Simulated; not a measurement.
# KRb2ScF6: one candidate structure, part 3 of 3

Aim: relax KRb2ScF6 from this start, structure reported for this formula (Fm-3m, No. 225), and see where it ends.

DFT PBE, scalar-relativistic, plane waves, PAW. The steps go on from the part before.

### 5 Variant: ecutwfc 14.7 Ry

File input.yaml:

```yaml
crystal:
  lattice:
    - [0.0, 4.5741498181, 4.5741498181]
    - [4.5741498181, 0.0, 4.5741498181]
    - [4.5741498181, 4.5741498181, 0.0]
  atoms:
    - { symbol: K, position: [0.5, 0.5, 0.5] }
    - { symbol: Rb, position: [0.25, 0.25, 0.25] }
    - { symbol: Rb, position: [0.75, 0.75, 0.75] }
    - { symbol: Sc, position: [0.0, 0.0, 0.0] }
    - { symbol: F, position: [0.77817888, 0.22182112, 0.22182112] }
    - { symbol: F, position: [0.22182112, 0.77817888, 0.22182112] }
    - { symbol: F, position: [0.22182112, 0.77817888, 0.77817888] }
    - { symbol: F, position: [0.77817888, 0.22182112, 0.77817888] }
    - { symbol: F, position: [0.22182112, 0.22182112, 0.77817888] }
    - { symbol: F, position: [0.77817888, 0.77817888, 0.22182112] }
basis:
  ecutwfc: "14.7 Ry"
kpoints:
  mp_grid: { grid: [4, 4, 4] }
hamiltonian:
  xc: pbe
scf:
  occupations: { method: gaussian, width: 0.02 }
output:
  forces: true
  eigenvalues: true
  stress: true
relax:
  adjacent_minimum: "off"
  f_tol: 0.01
  max_steps: 80
  cell: { stress_tol: 0.05 }
```

Command:

```console
$ dft run input.yaml --threads 1 --pin off --max-ram 2560MiB --backend cpu --events-out ev --progress --plain --runs-dir out
```

The log of the run:

```text
Warning: basis.ecutwfc = 200.00368890801178 eV is below the records' recommended 420 eV, and the density's cutoff is lower with it unless basis.ecutrho_ratio is high enough to keep the records' density cutoff: compare with a run at a higher cutoff
Warning: RAYON_NUM_THREADS=1 ignored (pool sized by the plan → 1); use --threads N
The last accepted step is kept in <dir> (removed where the run ends without a failure and the disk answers)
Engine: dft, aarch64-unknown-linux-gnu
Pseudopotentials: kind: paw
Pseudopotential: K, paw, valence charge 9, recommended cutoff 420 eV (normal), K.paw
Pseudopotential: Rb, paw, valence charge 9, recommended cutoff 420 eV (normal), Rb.paw
Pseudopotential: Sc, paw, valence charge 11, recommended cutoff 420 eV (normal), Sc.paw
Pseudopotential: F, paw, valence charge 7, recommended cutoff 420 eV (normal), F.paw
Functional definition: PBE
  parameter kappa = 0.804
  parameter beta = 0.06672455060314922
  exchange = pbe_x(kappa = kappa, mu = beta*pi^2/3)
  correlation = pbe_c(beta = beta)
Crystal: 10 atoms, lattice volume = 191.408 Å³
Basis set: ecut = 200.00368890801178 eV, 1243 PW (Γ), exchange–correlation on 60×60×60 points (8 copies of the dense FFT grid, shifted against one another)
Bands: 50, of which v1, the nominal top of the filled ones, is band 40 counted from 1 (39 counted from 0)
Symmetry: 48 space group operations
Space group: Fm-3m (ITA 225), of the structure as read, at distance tolerance 5.8e-5 Å
k-points: 8 of 64
Non-local potential: K, projectors of the file, l = 0: 3, l = 1: 2, l = 2: 2
Non-local potential: Rb, projectors of the file, l = 0: 3, l = 1: 2, l = 2: 2
Non-local potential: Sc, projectors of the file, l = 0: 3, l = 1: 2, l = 2: 3, l = 3: 1
Non-local potential: F, projectors of the file, l = 0: 2, l = 1: 2, l = 2: 1
PAW form: soft (Blöchl's): semilocal exchange-correlation on the pseudo side does not see the compensation charge
PAW one-centre angular grid: K, 110 points (default); XC on 64 Gauss nodes
PAW one-centre angular grid: Rb, 110 points (default); XC on 64 Gauss nodes
PAW one-centre angular grid: Sc, 590 points (default); XC on 64 Gauss nodes
PAW one-centre angular grid: F, 110 points (default); XC on 64 Gauss nodes
Initial density: superposition of atomic densities (neutral atoms: chi_scale 0, normalization atom), corrected by the library's trained network
Initial wavefunctions: pseudopotential atomic-orbital guess
Functional: x = pbe(κ = 0.804, μ = 0.2195149727645171), c = pbe(β = 0.06672455060314922)
SCF iter   1: F=—  HF=-15015.532816 eV  |F-HF|=—  |Δ(HF+E_count)|=         —  Δρ=1.75e-1  dr2=2.14e1  ethr=1.77e-3  ⟨swp⟩=6.9  Hψ=1680  notcnv=0
preconditioner: auto → Resta (q_TF=auto, 2.359 Å⁻¹)  ε∞=3.3  [insulator: Δε(μ)=4.706 eV  Ē_g=14.311 eV  σ=0.020 eV  W_gap=1.00  n_scr=50 (ndim 8)  ℏωp=21.8 eV  f_vac=0.128  D(μ)=0.00/eV (n_scr^D=0)  ε∞_Penn≈3.3]
SCF iter   2: F=—  HF=-15008.422052 eV  |F-HF|=—  |Δ(HF+E_count)|=    7.11e0  Δρ=4.44e-2  dr2=1.43e0  ethr=1.77e-3  ⟨swp⟩=3.0  Hψ=976  notcnv=0  defer=43
SCF iter   3: F=—  HF=-15008.191473 eV  |F-HF|=—  |Δ(HF+E_count)|=   2.31e-1  Δρ=2.35e-2  dr2=2.82e-1  ethr=1.77e-3  ⟨swp⟩=2.2  Hψ=541  notcnv=0  defer=43
SCF iter   4: F=—  HF=-15008.144558 eV  |F-HF|=—  |Δ(HF+E_count)|=   4.69e-2  Δρ=1.74e-3  dr2=2.69e-3  ethr=3.52e-4  ⟨swp⟩=2.5  Hψ=726  notcnv=0  defer=44
SCF iter   5: F=—  HF=-15008.143970 eV  |F-HF|=—  |Δ(HF+E_count)|=   5.88e-4  Δρ=2.44e-4  dr2=1.07e-4  ethr=3.36e-6  ⟨swp⟩=2.2  Hψ=710  notcnv=0  defer=44
SCF iter   6: F=—  HF=-15008.143958 eV  |F-HF|=—  |Δ(HF+E_count)|=   1.24e-5  Δρ=7.39e-5  dr2=9.61e-6  ethr=1.34e-7  ⟨swp⟩=2.0  Hψ=673  notcnv=0  defer=44
SCF iter   7: F=—  HF=-15008.142607 eV  |F-HF|=—  |Δ(HF+E_count)|=   1.35e-3  Δρ=4.42e-5  dr2=1.25e-6  ethr=1.20e-8  ⟨swp⟩=2.5  Hψ=691  notcnv=0  defer=44
SCF iter   8: F=—  HF=-15008.142607 eV  |F-HF|=—  |Δ(HF+E_count)|=   4.53e-8  Δρ=1.68e-5  dr2=2.14e-7  ethr=1.56e-9  ⟨swp⟩=3.0  Hψ=745  notcnv=0  defer=44
SCF iter   9: F=-15008.142607 eV  HF=-15008.142607 eV  |F-HF|=2.78e-10  |Δ(HF+E_count)|=   1.94e-8  Δρ=2.18e-6  dr2=3.87e-9  ethr=1.25e-10  ⟨swp⟩=10.6  Hψ=1599  notcnv=0
SCF 1 converged in 9 iterations: F = -15008.142607 eV  dr2 = 3.87e-9
relax step   1: F+E_penalty+E_count = -15008.14260745 eV  Δ(F+E_penalty+E_count) = +0.000e0 eV  max|allowed force component| = 9.797e-2 eV/Å  Δτ_max = 0.0000 Å  P = +0.698 GPa  Ω = 191.408 Å³  (9 SCF iters, dr2 threshold 1.00e-7 eV, accepted)
[... from here on, the SCF cycles and remarks between the steps are left out ...]
relax step   2: F+E_penalty+E_count = -15005.31921742 eV  Δ(F+E_penalty+E_count) = +2.823e0 eV  max|allowed force component| = 5.532e-2 eV/Å  Δτ_max = 0.0018 Å  P = -5.564 GPa  Ω = 193.760 Å³  energy of the carried Pulay correction = -2.787e0 eV  (5 SCF iters, dr2 threshold 1.00e-6 eV, rejected (line search))
relax step   3: F+E_penalty+E_count = -15007.86960302 eV  Δ(F+E_penalty+E_count) = +2.730e-1 eV  max|allowed force component| = 7.828e-2 eV/Å  Δτ_max = 0.0004 Å  P = +0.059 GPa  Ω = 191.638 Å³  energy of the carried Pulay correction = -2.737e-1 eV  (10 SCF iters, accepted)
relax step   4: F+E_penalty+E_count = -15007.88841030 eV  Δ(F+E_penalty+E_count) = -1.881e-2 eV  max|allowed force component| = 8.585e-4 eV/Å  Δτ_max = 0.0027 Å  P = -0.007 GPa  Ω = 191.623 Å³  energy of the carried Pulay correction = -2.556e-1 eV  (4 SCF iters, dr2 threshold 3.83e-7 eV, accepted)
relax step   5: F+E_penalty+E_count = -15007.88841036 eV  Δ(F+E_penalty+E_count) = -5.475e-8 eV  max|allowed force component| = 1.373e-3 eV/Å  Δτ_max = 0.0000 Å  P = +0.463 GPa  Ω = 191.623 Å³  stress off target by 4.63e-1 GPa  SCF on the basis re-selected at this cell (its energy is not comparable with the rows above)  (8 SCF iters)
relax step   6: F+E_penalty+E_count = -15007.68249446 eV  Δ(F+E_penalty+E_count) = +2.059e-1 eV  max|allowed force component| = 8.902e-5 eV/Å  Δτ_max = 0.0002 Å  P = +0.189 GPa  Ω = 191.796 Å³  energy of the carried Pulay correction = -2.063e-1 eV  (4 SCF iters, dr2 threshold 5.36e-7 eV, accepted)
relax step   7: F+E_penalty+E_count = -15007.53846686 eV  Δ(F+E_penalty+E_count) = +1.440e-1 eV  max|allowed force component| = 9.734e-5 eV/Å  Δτ_max = 0.0002 Å  P = +0.000 GPa  Ω = 191.916 Å³  energy of the carried Pulay correction = -3.504e-1 eV  (4 SCF iters, dr2 threshold 8.96e-8 eV, accepted)
relax step   8: F+E_penalty+E_count = -15007.53846687 eV  Δ(F+E_penalty+E_count) = -9.630e-9 eV  max|allowed force component| = 1.821e-4 eV/Å  Δτ_max = 0.0000 Å  P = +0.489 GPa  Ω = 191.916 Å³  stress off target by 4.89e-1 GPa  SCF on the basis re-selected at this cell (its energy is not comparable with the rows above)  (8 SCF iters)
relax step   9: F+E_penalty+E_count = -15007.16404996 eV  Δ(F+E_penalty+E_count) = +3.744e-1 eV  max|allowed force component| = 3.680e-4 eV/Å  Δτ_max = 0.0004 Å  P = -0.343 GPa  Ω = 192.230 Å³  energy of the carried Pulay correction = -3.746e-1 eV  (4 SCF iters, dr2 threshold 5.99e-7 eV, accepted)
relax step  10: F+E_penalty+E_count = -15007.36814950 eV  Δ(F+E_penalty+E_count) = -2.041e-1 eV  max|allowed force component| = 8.061e-4 eV/Å  Δτ_max = 0.0003 Å  P = +0.110 GPa  Ω = 192.059 Å³  energy of the carried Pulay correction = -1.706e-1 eV  (4 SCF iters, dr2 threshold 2.94e-7 eV, accepted)
relax step  11: F+E_penalty+E_count = -15007.31824649 eV  Δ(F+E_penalty+E_count) = +4.990e-2 eV  max|allowed force component| = 1.627e-4 eV/Å  Δτ_max = 0.0001 Å  P = +0.000 GPa  Ω = 192.101 Å³  energy of the carried Pulay correction = -2.205e-1 eV  (4 SCF iters, dr2 threshold 3.04e-8 eV, accepted)
relax step  12: F+E_penalty+E_count = -15008.44049012 eV  Δ(F+E_penalty+E_count) = -1.122e0 eV  max|allowed force component| = 4.139e-2 eV/Å  Δτ_max = 0.0000 Å  P = -0.011 GPa  Ω = 192.101 Å³  stress off target by 1.12e-2 GPa  SCF on the basis re-selected at this cell (its energy is not comparable with the rows above)  (7 SCF iters)
relax step  13: F+E_penalty+E_count = -15008.44056500 eV  Δ(F+E_penalty+E_count) = -7.488e-5 eV  max|allowed force component| = 3.136e-2 eV/Å  Δτ_max = 0.0003 Å  P = +0.014 GPa  Ω = 192.101 Å³  (4 SCF iters, dr2 threshold 1.07e-7 eV, accepted)
relax step  14: F+E_penalty+E_count = -15008.44066865 eV  Δ(F+E_penalty+E_count) = -1.036e-4 eV  max|allowed force component| = 1.485e-3 eV/Å  Δτ_max = 0.0011 Å  P = +0.099 GPa  Ω = 192.101 Å³  (5 SCF iters, dr2 threshold 6.15e-8 eV, accepted)
relax step  15: F+E_penalty+E_count = -15008.39842135 eV  Δ(F+E_penalty+E_count) = +4.225e-2 eV  max|allowed force component| = 1.368e-3 eV/Å  Δτ_max = 0.0000 Å  P = +0.004 GPa  Ω = 192.136 Å³  energy of the carried Pulay correction = -4.226e-2 eV  (4 SCF iters, dr2 threshold 2.46e-8 eV, accepted)
relax step  16: F+E_penalty+E_count = -15008.39842135 eV  Δ(F+E_penalty+E_count) = -1.621e-9 eV  max|allowed force component| = 1.299e-3 eV/Å  Δτ_max = 0.0000 Å  P = +0.102 GPa  Ω = 192.136 Å³  stress off target by 1.02e-1 GPa  SCF on the basis re-selected at this cell (its energy is not comparable with the rows above)  (9 SCF iters)
relax step  17: F+E_penalty+E_count = -15008.35294145 eV  Δ(F+E_penalty+E_count) = +4.548e-2 eV  max|allowed force component| = 5.680e-4 eV/Å  Δτ_max = 0.0000 Å  P = +0.050 GPa  Ω = 192.175 Å³  energy of the carried Pulay correction = -4.550e-2 eV  (4 SCF iters, dr2 threshold 2.58e-8 eV, accepted)
relax step  18: F+E_penalty+E_count = -15008.30542002 eV  Δ(F+E_penalty+E_count) = +4.752e-2 eV  max|allowed force component| = 7.328e-5 eV/Å  Δτ_max = 0.0001 Å  P = -0.001 GPa  Ω = 192.215 Å³  energy of the carried Pulay correction = -9.303e-2 eV  (5 SCF iters, dr2 threshold 6.31e-9 eV, accepted)
relax step  19: F+E_penalty+E_count = -15008.30542002 eV  Δ(F+E_penalty+E_count) = -1.382e-10 eV  max|allowed force component| = 1.106e-4 eV/Å  Δτ_max = 0.0000 Å  P = +0.104 GPa  Ω = 192.215 Å³  stress off target by 1.04e-1 GPa  SCF on the basis re-selected at this cell (its energy is not comparable with the rows above)  (10 SCF iters)
relax step  20: F+E_penalty+E_count = -15008.20929734 eV  Δ(F+E_penalty+E_count) = +9.612e-2 eV  max|allowed force component| = 9.616e-5 eV/Å  Δτ_max = 0.0001 Å  P = -0.110 GPa  Ω = 192.296 Å³  energy of the carried Pulay correction = -9.612e-2 eV  (4 SCF iters, dr2 threshold 2.72e-8 eV, rejected (line search))
relax step  21: F+E_penalty+E_count = -15008.25737057 eV  Δ(F+E_penalty+E_count) = +4.805e-2 eV  max|allowed force component| = 2.913e-4 eV/Å  Δτ_max = 0.0001 Å  P = -0.002 GPa  Ω = 192.256 Å³  energy of the carried Pulay correction = -4.806e-2 eV  (6 SCF iters, accepted)
relax step  22: F+E_penalty+E_count = -15008.25737057 eV  Δ(F+E_penalty+E_count) = +0.000e0 eV  max|allowed force component| = 2.913e-4 eV/Å  Δτ_max = 0.0000 Å  P = +0.109 GPa  Ω = 192.256 Å³  stress off target by 1.09e-1 GPa  SCF on the basis re-selected at this cell (its energy is not comparable with the rows above)  (10 SCF iters)
relax step  23: F+E_penalty+E_count = -15008.20878266 eV  Δ(F+E_penalty+E_count) = +4.859e-2 eV  max|allowed force component| = 5.643e-4 eV/Å  Δτ_max = 0.0001 Å  P = +0.001 GPa  Ω = 192.297 Å³  energy of the carried Pulay correction = -4.860e-2 eV  (4 SCF iters, dr2 threshold 2.96e-8 eV, accepted)
relax step  24: F+E_penalty+E_count = -15008.20878267 eV  Δ(F+E_penalty+E_count) = -2.148e-9 eV  max|allowed force component| = 4.870e-4 eV/Å  Δτ_max = 0.0000 Å  P = +0.113 GPa  Ω = 192.297 Å³  stress off target by 1.13e-1 GPa  SCF on the basis re-selected at this cell (its energy is not comparable with the rows above)  (9 SCF iters)
relax step  25: F+E_penalty+E_count = -15008.16460099 eV  Δ(F+E_penalty+E_count) = +4.418e-2 eV  max|allowed force component| = 3.621e-4 eV/Å  Δτ_max = 0.0000 Å  P = +0.015 GPa  Ω = 192.334 Å³  energy of the carried Pulay correction = -4.420e-2 eV  (4 SCF iters, dr2 threshold 3.19e-8 eV, accepted)
relax step  26: F+E_penalty+E_count = -15008.16460099 eV  Δ(F+E_penalty+E_count) = -2.510e-9 eV  max|allowed force component| = 2.923e-4 eV/Å  Δτ_max = 0.0000 Å  P = +0.116 GPa  Ω = 192.334 Å³  stress off target by 1.16e-1 GPa  SCF on the basis re-selected at this cell (its energy is not comparable with the rows above)  (9 SCF iters)
relax step  27: F+E_penalty+E_count = -15008.11261095 eV  Δ(F+E_penalty+E_count) = +5.199e-2 eV  max|allowed force component| = 1.082e-4 eV/Å  Δτ_max = 0.0001 Å  P = -0.000 GPa  Ω = 192.378 Å³  energy of the carried Pulay correction = -5.201e-2 eV  (4 SCF iters, dr2 threshold 3.35e-8 eV, accepted)
relax step  28: F+E_penalty+E_count = -15008.11261095 eV  Δ(F+E_penalty+E_count) = -1.462e-9 eV  max|allowed force component| = 3.775e-5 eV/Å  Δτ_max = 0.0000 Å  P = +0.119 GPa  Ω = 192.378 Å³  stress off target by 1.19e-1 GPa  SCF on the basis re-selected at this cell (its energy is not comparable with the rows above)  (9 SCF iters)
relax step  29: F+E_penalty+E_count = -15008.05903332 eV  Δ(F+E_penalty+E_count) = +5.358e-2 eV  max|allowed force component| = 1.280e-4 eV/Å  Δτ_max = 0.0001 Å  P = -0.000 GPa  Ω = 192.423 Å³  energy of the carried Pulay correction = -5.359e-2 eV  (4 SCF iters, dr2 threshold 3.54e-8 eV, accepted)
relax step  30: F+E_penalty+E_count = -15008.05903332 eV  Δ(F+E_penalty+E_count) = -1.543e-9 eV  max|allowed force component| = 1.983e-4 eV/Å  Δτ_max = 0.0000 Å  P = +0.123 GPa  Ω = 192.423 Å³  stress off target by 1.23e-1 GPa  SCF on the basis re-selected at this cell (its energy is not comparable with the rows above)  (9 SCF iters)
relax step  31: F+E_penalty+E_count = -15008.00368626 eV  Δ(F+E_penalty+E_count) = +5.535e-2 eV  max|allowed force component| = 3.065e-4 eV/Å  Δτ_max = 0.0001 Å  P = -0.000 GPa  Ω = 192.470 Å³  energy of the carried Pulay correction = -5.536e-2 eV  (4 SCF iters, dr2 threshold 3.76e-8 eV, accepted)
relax step  32: F+E_penalty+E_count = -15008.49106645 eV  Δ(F+E_penalty+E_count) = -4.874e-1 eV  max|allowed force component| = 1.357e-3 eV/Å  Δτ_max = 0.0000 Å  P = -0.046 GPa  Ω = 192.470 Å³  stress off target by 4.59e-2 GPa  SCF on the basis re-selected at this cell (its energy is not comparable with the rows above)  (7 SCF iters)
basis re-selected at this cell: Δ(F+E_penalty+E_count) = -4.874e-1 eV, ΔP = -0.046 GPa vs the last step (what re-selecting the basis moved, of the pressure what is left beyond the Pulay correction that the steps carried, after the strain that the cell walked since its last selection, with what the two solves' SCF thresholds leave and, on support functions, any second-order correction that the steps lacked; it is no measure of the basis error at this ecutwfc). This SCF's stress stands 4.59e-2 GPa from its target on what of the cell is left free (relax.cell.stress_tol is 5.00e-2 GPa) and its largest allowed force component is 1.36e-3 eV/Å (relax.f_tol is 1.00e-2 eV/Å): within both
SCF converged after 7 iterations
Free energy (F): -15008.491066 eV
Harris-Foulkes:  -15008.491066 eV  (|F-HF|=5.46e-12)
Internal energy: -15008.491066 eV  (E = F + TS)
E sigma→0 (E₀):  -15008.491066 eV
Fermi energy:    4.226034 eV
--- Per-component energies (eV) ---
  E_band       = -719.686555
  E_kinetic    = 2308.879822
  E_local      = -6715.318984  (includes V_loc(G=0)·N_el)
  E_nonlocal   = 711.594248
  E_hartree    = 2384.973169
  E_xc         = -1033.780555
  E_vxc        = -1252.122019  (∫ρ·V_xc dr)
  E_paw        = -8110.330797  (= ΣΔE_a)
  E_vpaw       = -542.820768  (= ΣTr[D̂ρ^β])
  E_aug_tail   = 0.154797  (compensation charges beyond the density's cutoff)
  E_ewald      = -4554.662766
  E_smearing   = -0.000000  (= −TS)
  E_closure    = -0.000000  (closes the sum)
  Σ components = -15008.491066   (vs F -15008.491066, Δ=0.00e0)
--- Forces (eV/Å), atoms counted from 1 ---
  atom   1  K      0.00000000     0.00000000    -0.00000000
  atom   2  Rb     0.00000000    -0.00000000     0.00000000
  atom   3  Rb    -0.00000000    -0.00000000    -0.00000000
  atom   4  Sc     0.00000000    -0.00000000     0.00000000
  atom   5  F      0.00135718     0.00000000     0.00000000
  atom   6  F      0.00000000     0.00135718     0.00000000
  atom   7  F     -0.00135718     0.00000000    -0.00000000
  atom   8  F     -0.00000000    -0.00135718    -0.00000000
  atom   9  F     -0.00000000     0.00000000     0.00135718
  atom  10  F      0.00000000    -0.00000000    -0.00135718
  max |Σ_I F_I| component: 1.95e-18 eV/Å
--- Stress (GPa, compression-positive) ---
       -0.045921      -0.000000       0.000000
       -0.000000      -0.045921      -0.000000
        0.000000      -0.000000      -0.045921
  P = ⅓ Tr σ = -0.0459 GPa (-0.459 kbar)
--- Band table (eV; the first three rows and the last of 8) ---
  k-point 0: bands = ["-45.1573", "-24.4027", "-23.6992", "-23.6992", "-23.6992", "-21.9247", "-21.9008", "-20.0121", "-19.8490", "-19.8490", "-19.4519", "-19.4519", "-19.4519", "-7.8029", "-7.8029", "-7.8029", "-6.0965", "-6.0965", "-6.0965", "-5.9587", "-5.9587", "-5.9587", "-1.0671", "-0.6740", "-0.6740", "-0.4518", "-0.4518", "-0.4518", "-0.1461", "-0.1461", "-0.1461", "0.4861", "0.4861", "0.4861", "0.6733", "0.6733", "0.6733", "1.0612", "1.0612", "1.0612", "7.3908", "8.4444", "8.4444", "8.4444", "9.9329", "9.9329", "10.7983", "10.7983", "10.7983", "11.2155"]
[... 3 lines left out ...]
--- Relaxed structure (21 steps of the walk, 19 accepted, 11 SCFs on fresh bases) ---
  F+E_penalty+E_count = -15008.49106645 eV   max|allowed force component| = 1.357e-3 eV/Å   (the final SCF, on the basis selected at the relaxed cell)
  cell:  # Å, volume = 192.4701 Å³
    - [-2.2208095894109995e-32, 4.582590686911532, 4.582590686911532]
    - [4.582590686911532, 8.08575480621778e-33, 4.582590686911532]
    - [4.582590686911532, 4.582590686911532, 2.777077276913114e-32]
  atoms:
    - { symbol: K, position: [0.5, 0.5, 0.5] }
    - { symbol: Rb, position: [0.25, 0.25, 0.25] }
    - { symbol: Rb, position: [0.75, 0.75, 0.75] }
    - { symbol: Sc, position: [1.377725998968173e-20, 7.258986446176682e-21, -1.081440837899737e-20] }
    - { symbol: F, position: [0.7781268023497991, 0.22187319765020092, 0.22187319765020086] }
    - { symbol: F, position: [0.22187319765020092, 0.7781268023497991, 0.22187319765020086] }
    - { symbol: F, position: [0.22187319765020086, 0.7781268023497991, 0.7781268023497991] }
    - { symbol: F, position: [0.7781268023497991, 0.22187319765020086, 0.7781268023497991] }
    - { symbol: F, position: [0.22187319765020092, 0.22187319765020092, 0.7781268023497991] }
    - { symbol: F, position: [0.7781268023497991, 0.7781268023497991, 0.22187319765020086] }
```

It took 64 s on 1 thread of Arm Neoverse V2, shared host; peak memory 0.34 GiB.

| run | ending | energy change | pressure (GPa) | gap (eV) | force (eV/Å) | cycles | time |
| --- | --- | --- | --- | --- | --- | --- | --- |
| step 4 | converged | 0 | 0.0 | 6.38 | 0.00 | - | 18 s |
| variant | converged | +6.63 eV/atom | 0.0 | 6.33 | 0.00 | - | 64 s |

Changing the cutoff moves the energy by +6.63 eV/atom, and the gap on the mesh goes from 6.38 to 6.33 eV and the final volume goes from 193.17 to 192.47 Å³. The lower cutoff gives the higher energy: the smaller basis describes the state less well. The log warns that the cutoff is under what these potentials recommend, so the shift is basis error. Cost: 64 s against 18 s. These settings are too coarse to quote as the system's properties.

### 6 Results

The summary covers parts 1 to 3.

Formation energies count from the elements, computed with the same settings in runs not shown here.

Rows marked E are candidates relaxed earlier by the same steps.

| candidate | start | space group at the end | atoms | volume (Å³/atom) | energy above the lowest (meV/atom) | gap on the mesh (eV) | formation energy (eV/atom) |
| --- | --- | --- | --- | --- | --- | --- | --- |
| E1 | structure reported for this formula (I4/m, No. 87) | I4/m | 10 | 19.14 | 0.0 | 6.51 | -3.305 |
| A | structure reported for this formula (Fm-3m, No. 225) | Fm-3m | 10 | 19.32 | 8.9 | 6.38 | -3.296 |

**Reading.** E1 (I4/m) is lowest, 9 meV/atom under A. The ranking holds among these candidates alone. With -3.31 eV/atom the lowest lies under the elements, which doesn't yet make it stable against other compounds of them.

These are semilocal Kohn-Sham gaps, which aren't the measured quantity. Such gaps usually fall short of the measured ones.
